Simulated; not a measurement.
# HfO2: S on a O site

What does S on a O site do to the electrons of HfO2? The defect is relaxed in a supercell and its densities are compared with the perfect crystal's.

Program: an electronic-structure code. Level of theory: DFT PBE, scalar-relativistic, plane waves, PAW. These are calculated values, not measurements.

## 1. The structure to begin with

It takes space group P2_1/c (No. 14, monoclinic). The conventional cell has a = 5.118 Å, b = 5.186 Å, c = 5.284 Å, α = 90.00°, β = 99.35°, γ = 90.00°. Hf (site symmetry 1) is surrounded by 7 O at 2.03 to 2.25 Å. O (site symmetry 1) has 4 Hf at 2.14 to 2.25 Å as nearest neighbours. O (site symmetry 1) has 3 Hf at 2.03 to 2.12 Å as nearest neighbours.

As a file:

```xyz
48
Lattice="4.2593 -5.1857 5.2139 -4.2593 -5.1857 -5.2139 5.9767 5.1857 -5.2139" Properties=species:S:1:pos:R:3 pbc="T T T"
Hf   -3.0279   -4.9798   -4.1294
Hf    2.0901    0.2059   -4.1294
Hf    1.2314   -4.9798    1.0845
Hf    2.0901   -4.9798   -4.1294
Hf    4.3159   -2.3870   -3.6914
Hf    3.4573   -2.3870    1.5224
Hf    4.3159    2.7987   -3.6914
Hf   -0.8021   -2.3870   -3.6914
Hf    3.8866   -0.2059   -1.0845
Hf    4.7453   -0.2059   -6.2984
Hf    3.8866   -5.3916   -1.0845
Hf    9.0046   -0.2059   -1.0845
Hf    6.7787   -2.7987   -1.5224
Hf    1.6607   -7.9844   -1.5224
Hf    2.5194   -2.7987   -6.7363
Hf    1.6607   -2.7987   -1.5224
O     3.6015   -1.2544   -7.9246
O     2.7429   -1.2544   -2.7107
O     7.8609   -1.2544   -2.7107
O     2.7429   -6.4401   -2.7107
O    -1.4549   -3.8473   -5.1101
O     3.6631    1.3384   -5.1101
O     2.8045   -3.8473    0.1038
O     3.6631   -3.8473   -5.1101
O     3.2338    1.2544   -2.5032
O    -1.8842   -3.9313   -2.5032
O     3.2338   -3.9313   -2.5032
O     2.3751   -3.9313    2.7107
O     2.3135   -1.3384   -0.1038
O     3.1722   -1.3384   -5.3176
O     2.3135   -6.5241   -0.1038
O     7.4315   -1.3384   -0.1038
O     6.0587   -3.4661   -3.4062
O     5.2001   -3.4661    1.8076
O     6.0587    1.7196   -3.4062
O     0.9407   -3.4661   -3.4062
O     5.4653   -0.8733   -4.4146
O     4.6066   -0.8733    0.7993
O     5.4653    4.3124   -4.4146
O     0.3473   -0.8733   -4.4146
O     5.0359   -1.7196   -1.8076
O    -0.0821   -6.9053   -1.8076
O     0.7766   -1.7196   -7.0215
O    -0.0821   -1.7196   -1.8076
O     5.6294   -4.3124   -0.7993
O     0.5114   -9.4981   -0.7993
O     1.3701   -4.3124   -6.0132
O     0.5114   -4.3124   -0.7993
```

The runs take a perfect supercell of 48 atoms; the defect goes to fractional position (0.345, 0.881, 0.984).

## 2. The perfect supercell

input.yaml reads:

```yaml
crystal:
  lattice:
    - [4.259337, -5.1857, 5.213867]
    - [-4.259337, -5.1857, -5.213867]
    - [5.976663, 5.1857, -5.213867]
  atoms:
    - { symbol: Hf, position: [0.1179, 0.87615, 0.03375] }
    - { symbol: Hf, position: [0.1179, 0.37615, 0.53375] }
    - { symbol: Hf, position: [0.6179, 0.37615, 0.03375] }
    - { symbol: Hf, position: [0.6179, 0.87615, 0.53375] }
    - { symbol: Hf, position: [0.5924, 0.58415, 0.71625] }
    - { symbol: Hf, position: [0.5924, 0.08415, 0.21625] }
    - { symbol: Hf, position: [0.0924, 0.08415, 0.71625] }
    - { symbol: Hf, position: [0.0924, 0.58415, 0.21625] }
    - { symbol: Hf, position: [0.3821, 0.12385, 0.46625] }
    - { symbol: Hf, position: [0.3821, 0.62385, 0.96625] }
    - { symbol: Hf, position: [0.8821, 0.62385, 0.46625] }
    - { symbol: Hf, position: [0.8821, 0.12385, 0.96625] }
    - { symbol: Hf, position: [0.9076, 0.41585, 0.78375] }
    - { symbol: Hf, position: [0.9076, 0.91585, 0.28375] }
    - { symbol: Hf, position: [0.4076, 0.91585, 0.78375] }
    - { symbol: Hf, position: [0.4076, 0.41585, 0.28375] }
    - { symbol: O, position: [0.3453, 0.8809, 0.9843] }
    - { symbol: O, position: [0.3453, 0.3809, 0.4843] }
    - { symbol: O, position: [0.8453, 0.3809, 0.9843] }
    - { symbol: O, position: [0.8453, 0.8809, 0.4843] }
    - { symbol: O, position: [0.1466, 0.861, 0.2657] }
    - { symbol: O, position: [0.1466, 0.361, 0.7657] }
    - { symbol: O, position: [0.6466, 0.361, 0.2657] }
    - { symbol: O, position: [0.6466, 0.861, 0.7657] }
    - { symbol: O, position: [0.1547, 0.1191, 0.5157] }
    - { symbol: O, position: [0.1547, 0.6191, 0.0157] }
    - { symbol: O, position: [0.6547, 0.6191, 0.5157] }
    - { symbol: O, position: [0.6547, 0.1191, 0.0157] }
    - { symbol: O, position: [0.3534, 0.139, 0.2343] }
    - { symbol: O, position: [0.3534, 0.639, 0.7343] }
    - { symbol: O, position: [0.8534, 0.639, 0.2343] }
    - { symbol: O, position: [0.8534, 0.139, 0.7343] }
    - { symbol: O, position: [0.8713, 0.66085, 0.86375] }
    - { symbol: O, position: [0.8713, 0.16085, 0.36375] }
    - { symbol: O, position: [0.3713, 0.16085, 0.86375] }
    - { symbol: O, position: [0.3713, 0.66085, 0.36375] }
    - { symbol: O, position: [0.5471, 0.50755, 0.88625] }
    - { symbol: O, position: [0.5471, 0.00755, 0.38625] }
    - { symbol: O, position: [0.0471, 0.00755, 0.88625] }
    - { symbol: O, position: [0.0471, 0.50755, 0.38625] }
    - { symbol: O, position: [0.6287, 0.33915, 0.63625] }
    - { symbol: O, position: [0.6287, 0.83915, 0.13625] }
    - { symbol: O, position: [0.1287, 0.83915, 0.63625] }
    - { symbol: O, position: [0.1287, 0.33915, 0.13625] }
    - { symbol: O, position: [0.9529, 0.49245, 0.61375] }
    - { symbol: O, position: [0.9529, 0.99245, 0.11375] }
    - { symbol: O, position: [0.4529, 0.99245, 0.61375] }
    - { symbol: O, position: [0.4529, 0.49245, 0.11375] }
basis:
  ecutwfc: 420
  fft_grid_basis: typed
kpoints:
  mp_grid: { grid: [2, 2, 2] }
hamiltonian:
  xc: pbe
  pseudopotentials: { kind: paw }
scf:
  occupations: { method: gaussian, width: 0.05 }
output:
  forces: true
  stress: false
  eigenvalues: true
  bader: false
  write_density: true
  volumetric_format: npy
```

Launch:

```bash
$ dft run input.yaml --threads 4 --pin off --max-ram 10240MiB --backend cpu --events-out ev --progress --plain --runs-dir out
```

Log, shortened:

```text
Warning: RAYON_NUM_THREADS=4 ignored (pool sized by the plan → 4); use --threads N
[...]
Pseudopotentials: kind: paw
Pseudopotential: Hf, paw, valence charge 26, recommended cutoff 420 eV (normal), Hf.paw
Pseudopotential: O, paw, valence charge 6, recommended cutoff 420 eV (normal), O.paw
Functional definition: PBE
[...]
Crystal: 48 atoms, lattice volume = 553.513 Å³
Basis set: ecut = 420 eV, 10821 PW (Γ), exchange–correlation on 120×120×128 points (8 copies of the dense FFT grid, shifted against one another)
Bands: 365, of which v1, the nominal top of the filled ones, is band 304 counted from 1 (303 counted from 0)
Symmetry: 16 space group operations
Space group: P21/c (ITA 14), of the structure as read, at distance tolerance 8.2e-5 Å
[...]
SCF iter   9: F=-269786.525587 eV  HF=-269786.525587 eV  |F-HF|=6.00e-9  |Δ(HF+E_count)|=   1.89e-8  Δρ=9.21e-7  dr2=6.67e-9  ethr=1.64e-11  ⟨swp⟩=5.0  Hψ=7388  notcnv=0
[...]
SCF converged after 9 iterations
Free energy (F): -269786.525587 eV
[...]
E sigma→0 (E₀):  -269786.525587 eV
Fermi energy:    16.198265 eV
[...]
--- Forces (eV/Å), atoms counted from 1 ---
  atom   1  Hf     0.20656449    -0.00516085     0.09170652
  atom   2  Hf     0.20656449    -0.00516085     0.09170652
  atom   3  Hf     0.20656449    -0.00516085     0.09170652
  atom   4  Hf     0.20656449    -0.00516085     0.09170652
  atom   5  Hf    -0.20656449    -0.00516085    -0.09170652
  atom   6  Hf    -0.20656449    -0.00516085    -0.09170652
  atom   7  Hf    -0.20656449    -0.00516085    -0.09170652
  atom   8  Hf    -0.20656449    -0.00516085    -0.09170652
[...]
--- Band table (eV; the first three rows and the last of 6) ---
[...]
```

It took 24 s on 4 threads of Intel Xeon Platinum 8175M at 2.50GHz (Skylake/Cascade Lake), shared host; peak memory 4 GiB.

## 3. Relaxing the defect cell


input.yaml reads:

```yaml
crystal:
  lattice:
    - [4.259337, -5.1857, 5.213867]
    - [-4.259337, -5.1857, -5.213867]
    - [5.976663, 5.1857, -5.213867]
  atoms:
    - { symbol: Hf, position: [0.1192572315, 0.8774689045, 0.0331817937], spin: 0.5 }
    - { symbol: Hf, position: [0.1179, 0.37615, 0.53375] }
    - { symbol: Hf, position: [0.6179, 0.37615, 0.03375] }
    - { symbol: Hf, position: [0.6179, 0.87615, 0.53375] }
    - { symbol: Hf, position: [0.5924, 0.58415, 0.71625] }
    - { symbol: Hf, position: [0.5913564754, 0.0838764041, 0.2189403519], spin: 0.5 }
    - { symbol: Hf, position: [0.0924, 0.08415, 0.71625] }
    - { symbol: Hf, position: [0.0924, 0.58415, 0.21625] }
    - { symbol: Hf, position: [0.3821, 0.12385, 0.46625] }
    - { symbol: Hf, position: [0.380169929, 0.6224704157, 0.9629258223], spin: 0.5 }
    - { symbol: Hf, position: [0.8821, 0.62385, 0.46625] }
    - { symbol: Hf, position: [0.8821, 0.12385, 0.96625] }
    - { symbol: Hf, position: [0.9076, 0.41585, 0.78375] }
    - { symbol: Hf, position: [0.9076, 0.91585, 0.28375] }
    - { symbol: Hf, position: [0.4094327146, 0.9176204141, 0.7826954621], spin: 0.5 }
    - { symbol: Hf, position: [0.4076, 0.41585, 0.28375] }
    - { symbol: S, position: [0.3470752432, 0.8812838102, 0.9804623561], spin: 0.5 }
    - { symbol: O, position: [0.3453, 0.3809, 0.4843] }
    - { symbol: O, position: [0.8453, 0.3809, 0.9843] }
    - { symbol: O, position: [0.8453, 0.8809, 0.4843] }
    - { symbol: O, position: [0.1466, 0.861, 0.2657] }
    - { symbol: O, position: [0.1466, 0.361, 0.7657] }
    - { symbol: O, position: [0.6466, 0.361, 0.2657] }
    - { symbol: O, position: [0.6466, 0.861, 0.7657] }
    - { symbol: O, position: [0.1547, 0.1191, 0.5157] }
    - { symbol: O, position: [0.1510131071, 0.6213113863, 0.0102007734] }
    - { symbol: O, position: [0.6547, 0.6191, 0.5157] }
    - { symbol: O, position: [0.6568850207, 0.1202417669, 0.0140314199] }
    - { symbol: O, position: [0.3535364574, 0.139933685, 0.2296504421] }
    - { symbol: O, position: [0.3570654482, 0.632267011, 0.7335609124] }
    - { symbol: O, position: [0.8534, 0.639, 0.2343] }
    - { symbol: O, position: [0.8534, 0.139, 0.7343] }
    - { symbol: O, position: [0.8713, 0.66085, 0.86375] }
    - { symbol: O, position: [0.8713, 0.16085, 0.36375] }
    - { symbol: O, position: [0.3632611868, 0.1600173118, 0.8637428413] }
    - { symbol: O, position: [0.3713, 0.66085, 0.36375] }
    - { symbol: O, position: [0.5471, 0.50755, 0.88625] }
    - { symbol: O, position: [0.5471, 0.00755, 0.38625] }
    - { symbol: O, position: [0.0430210634, 0.010115987, 0.8859636787] }
    - { symbol: O, position: [0.0471, 0.50755, 0.38625] }
    - { symbol: O, position: [0.6287, 0.33915, 0.63625] }
    - { symbol: O, position: [0.6219584811, 0.8402431208, 0.1327876152] }
    - { symbol: O, position: [0.1374028437, 0.8413302269, 0.6340723446] }
    - { symbol: O, position: [0.1287, 0.33915, 0.13625] }
    - { symbol: O, position: [0.9529, 0.49245, 0.61375] }
    - { symbol: O, position: [0.9529, 0.99245, 0.11375] }
    - { symbol: O, position: [0.4529, 0.99245, 0.61375] }
    - { symbol: O, position: [0.4529, 0.49245, 0.11375] }
magnetization:
  spin_polarized: true
basis:
  ecutwfc: 420
  fft_grid_basis: typed
kpoints:
  mp_grid: { grid: [2, 2, 2] }
hamiltonian:
  xc: pbe
  pseudopotentials: { kind: paw }
scf:
  occupations: { method: gaussian, width: 0.05 }
output:
  forces: true
  stress: false
  eigenvalues: false
  bader: false
  write_density: false
  volumetric_format: npy
  populations: true
relax:
  adjacent_minimum: "off"
  max_steps: 25
  f_tol: 0.05
```

Launch:

```bash
$ dft run input.yaml --threads 4 --pin off --max-ram 10240MiB --backend cpu --events-out ev --progress --plain --runs-dir out
```

Log:

```text
settings of this run that can trade accuracy for cost: output.eigenvalues: false. Do not mix this run's numbers with those of runs without the same settings; the input reference describes each key
Warning: RAYON_NUM_THREADS=4 ignored (pool sized by the plan → 4); use --threads N
Engine: dft, x86_64-unknown-linux-gnu
[... 2 set-up lines as earlier in the session ...]
Pseudopotential: S, paw, valence charge 6, recommended cutoff 420 eV (normal), S.paw
[... 2 set-up lines as earlier in the session ...]
  parameter kappa = 0.804
  parameter beta = 0.06672455060314922
  exchange = pbe_x(kappa = kappa, mu = beta*pi^2/3)
  correlation = pbe_c(beta = beta)
Crystal: 48 atoms, lattice volume = 553.513 Å³
Basis set: ecut = 420 eV, 10821 PW (Γ), exchange–correlation on 120×120×128 points (8 copies of the dense FFT grid, shifted against one another)
Bands: 367, of which v1, the nominal top of the filled ones, is band 304 counted from 1 (303 counted from 0)
Symmetry: 1 space group operations
Space group: P1 (ITA 1), of the structure as read, at distance tolerance 8.2e-5 Å
Magnetic group: BNS 1.1 (UNI 1), of the structure as read, at distance tolerance 8.2e-5 Å
k-points: 8
Non-local potential: Hf, projectors of the file, l = 0: 3, l = 1: 2, l = 2: 2, l = 3: 3
Non-local potential: S, projectors of the file, l = 0: 2, l = 1: 2, l = 2: 2
Non-local potential: O, projectors of the file, l = 0: 2, l = 1: 2, l = 2: 1
PAW form: soft (Blöchl's): semilocal exchange-correlation on the pseudo side does not see the compensation charge
PAW one-centre angular grid: Hf, 590 points (default); XC on 64 Gauss nodes
PAW one-centre angular grid: S, 110 points (default); XC on 64 Gauss nodes
PAW one-centre angular grid: O, 110 points (default); XC on 64 Gauss nodes
Initial density: superposition of atomic densities (chi_scale 0.1, normalization cell, long waves kept (reshape's long-wave potential 0.17 eV rms))
Starting moments: Σ|m| = 2.5 μB on 5 of 48 sites
Initial wavefunctions: pseudopotential atomic-orbital guess
Functional: x = pbe(κ = 0.804, μ = 0.2195149727645171), c = pbe(β = 0.06672455060314922)
SCF iter   1: F=—  HF=-270120.469530 eV  |F-HF|=—  |Δ(HF+E_count)|=         —  Δρ=4.34e-2 (↑4.16e-2 ↓4.34e-2)  dr2=3.76e1  dr2_m=1.43e-1  M=0.000 μB ∫|m|=0.721 μB  β_m=0.30  ethr=3.10e-3  ⟨swp⟩=5.0  Hψ=19014  notcnv=0  defer=337
Mixer restart at iter 1: flushing history
preconditioner: auto → Resta (q_TF=auto, 2.771 Å⁻¹)  ε∞=5.0  [insulator: Δε(μ)=2.413 eV  Ē_g=18.949 eV  σ=0.050 eV  W_gap=1.00  n_scr=206 (ndim 8)  ℏωp=37.9 eV  f_vac=0.007  D(μ)=0.00/eV (n_scr^D=0)  ε∞_Penn≈5.0]
spin=Collinear: Resta preconditioning applied to the charge; magnetization (m = ρ↑ − ρ↓) channel mixes plain (no charge-response kernel on spin).
SCF iter   2: F=—  HF=-270117.055357 eV  |F-HF|=—  |Δ(HF+E_count)|=    3.41e0  Δρ=2.87e-2 (↑2.69e-2 ↓2.87e-2)  dr2=1.72e1  dr2_m=7.66e-2  M=0.000 μB ∫|m|=0.533 μB  β_m=0.53  ethr=3.10e-3  ⟨swp⟩=3.0  Hψ=11383  notcnv=0  defer=920
SCF iter   3: F=—  HF=-270115.459132 eV  |F-HF|=—  |Δ(HF+E_count)|=    1.60e0  Δρ=1.08e-2 (↑1.02e-2 ↓1.08e-2)  dr2=2.83e0  dr2_m=6.78e-3  M=0.000 μB ∫|m|=0.207 μB  β_m=0.54  ethr=2.83e-3  ⟨swp⟩=3.2  Hψ=11590  notcnv=0  defer=907
SCF iter   4: F=—  HF=-270115.005593 eV  |F-HF|=—  |Δ(HF+E_count)|=   4.54e-1  Δρ=3.74e-3 (↑3.70e-3 ↓3.74e-3)  dr2=2.79e-1  dr2_m=9.73e-4  M=0.000 μB ∫|m|=0.055 μB  β_m=0.77  ethr=4.65e-4  ⟨swp⟩=3.2  Hψ=11837  notcnv=0  defer=906
SCF iter   5: F=—  HF=-270115.182621 eV  |F-HF|=—  |Δ(HF+E_count)|=         —  Δρ=1.51e-3 (↑1.51e-3 ↓1.42e-3)  dr2=5.42e-2  dr2_m=3.07e-5  M=0.000 μB ∫|m|=0.011 μB  β_m=0.77  ethr=4.59e-5  ⟨swp⟩=2.0  Hψ=10646  notcnv=0  defer=906
Mixer restart at iter 5: flushing history
[... 109 lines left out ...]
    - { symbol: O, position: [0.8429299131630356, 0.3794290878497354, 0.9815273820493365] }
    - { symbol: O, position: [0.8473853217517973, 0.8811278310583921, 0.4856963335342578] }
    - { symbol: O, position: [0.14338823850262833, 0.8640946897533908, 0.27432927706498544] }
    - { symbol: O, position: [0.14987481169804784, 0.3615257200009203, 0.7685302722978986] }
    - { symbol: O, position: [0.6500127109732341, 0.35959915169971773, 0.2675111474887924] }
    - { symbol: O, position: [0.6527209031509601, 0.8622985829933717, 0.7617295831671439] }
    - { symbol: O, position: [0.15893281091100114, 0.1250429859642394, 0.5196023703003512] }
    - { symbol: O, position: [0.15106771552070528, 0.6107806023938224, 0.02317769034454148] }
    - { symbol: O, position: [0.6574248835981892, 0.6188006683553131, 0.5146826069193242] }
    - { symbol: O, position: [0.6551962929994449, 0.1170966173488881, 0.012073174695178934] }
    - { symbol: O, position: [0.35218688731898135, 0.1437934721609613, 0.23798054773084185] }
    - { symbol: O, position: [0.3589775561836025, 0.6357825486104199, 0.7252774441709093] }
    - { symbol: O, position: [0.8507625859193202, 0.636479721377144, 0.23193595370714812] }
    - { symbol: O, position: [0.8537464634734179, 0.14242534650593167, 0.7304698741525255] }
    - { symbol: O, position: [0.8602721796605082, 0.6581413453152378, 0.8689619225156597] }
    - { symbol: O, position: [0.8678219203484273, 0.16170674864250986, 0.37736169982585316] }
    - { symbol: O, position: [0.3703406894572333, 0.1615319501253707, 0.8557878970465475] }
    - { symbol: O, position: [0.3673354684372564, 0.663261653513587, 0.37313661013433036] }
    - { symbol: O, position: [0.5468317387041083, 0.49720890104926857, 0.8819711734536125] }
    - { symbol: O, position: [0.5405430989696582, -0.0022592133414002236, 0.37930935758824547] }
    - { symbol: O, position: [0.040131077632668335, 0.0041777872805897065, 0.8856579652801226] }
    - { symbol: O, position: [0.03851126481778072, 0.4911058334266127, 0.37894291015276427] }
    - { symbol: O, position: [0.635763254636589, 0.34238962281310903, 0.6290308696609913] }
    - { symbol: O, position: [0.6332212255856249, 0.8363602947334865, 0.13786965448729818] }
    - { symbol: O, position: [0.13703851204484147, 0.8399975168526274, 0.6176576061727289] }
    - { symbol: O, position: [0.13403241340292496, 0.33981822021302566, 0.13647220924629724] }
    - { symbol: O, position: [0.961847683440664, 0.5057411632918973, 0.6211822400115958] }
    - { symbol: O, position: [0.9451002048022245, 1.008945714573368, 0.12346353749558356] }
    - { symbol: O, position: [0.46991955876559355, 1.0126397799123161, 0.6144372667415694] }
    - { symbol: O, position: [0.4562608689021942, 0.49308587904189316, 0.11742928751899451] }
--- Löwdin populations: 48 sites ---
  site symbol       q [e]    m [muB]
     0     Hf     24.7662     0.0000
     1     Hf     24.5852     0.0000
     2     Hf     24.5890    -0.0000
     3     Hf     24.5868     0.0000
     4     Hf     24.5927    -0.0000
     5     Hf     24.6743    -0.0000
     6     Hf     24.5763    -0.0000
     7     Hf     24.5894     0.0000
     8     Hf     24.5955     0.0000
     9     Hf     24.6870     0.0000
    10     Hf     24.5869     0.0000
    11     Hf     24.6055     0.0000
    12     Hf     24.5746    -0.0000
    13     Hf     24.6014     0.0000
    14     Hf     24.7259     0.0000
    15     Hf     24.5895     0.0000
    16      S      6.1896     0.0000
    17      O      6.6647     0.0000
    18      O      6.6700     0.0000
    19      O      6.6653    -0.0000
    20      O      6.6711     0.0000
    21      O      6.6765    -0.0000
    22      O      6.6790    -0.0000
    23      O      6.6725    -0.0000
    24      O      6.6814     0.0000
    25      O      6.6946     0.0000
    26      O      6.6841    -0.0000
    27      O      6.6797    -0.0000
    28      O      6.6778    -0.0000
    29      O      6.6828     0.0000
    30      O      6.6872    -0.0000
    31      O      6.6831    -0.0000
    32      O      6.6201     0.0000
    33      O      6.6350    -0.0000
    34      O      6.6354     0.0000
    35      O      6.6527    -0.0000
    36      O      6.6384     0.0000
    37      O      6.6306    -0.0000
    38      O      6.6487     0.0000
    39      O      6.6454    -0.0000
    40      O      6.6450     0.0000
    41      O      6.6523     0.0000
    42      O      6.6505    -0.0000
    43      O      6.6361    -0.0000
    44      O      6.6406    -0.0000
    45      O      6.6281     0.0000
    46      O      6.6107    -0.0000
    47      O      6.6322     0.0000
  spilling = 0.002488 (of n_electrons = 608.000000)
settings of this run that can trade accuracy for cost: output.eigenvalues: false. Do not mix this run's numbers with those of runs without the same settings; the input reference describes each key
```

It took 5.3 min on 4 threads of Intel Xeon Platinum 8175M at 2.50GHz (Skylake/Cascade Lake), shared host; peak memory 5.2 GiB.

```csv
step,energy from step 1 (eV),largest force component (eV/Å)
1,0.000,5.295
2,-2.389,1.240
3,-2.841,0.630
4,-2.933,0.134
5,-2.938,0.039
```

(Part 1 of 3 ends here.)
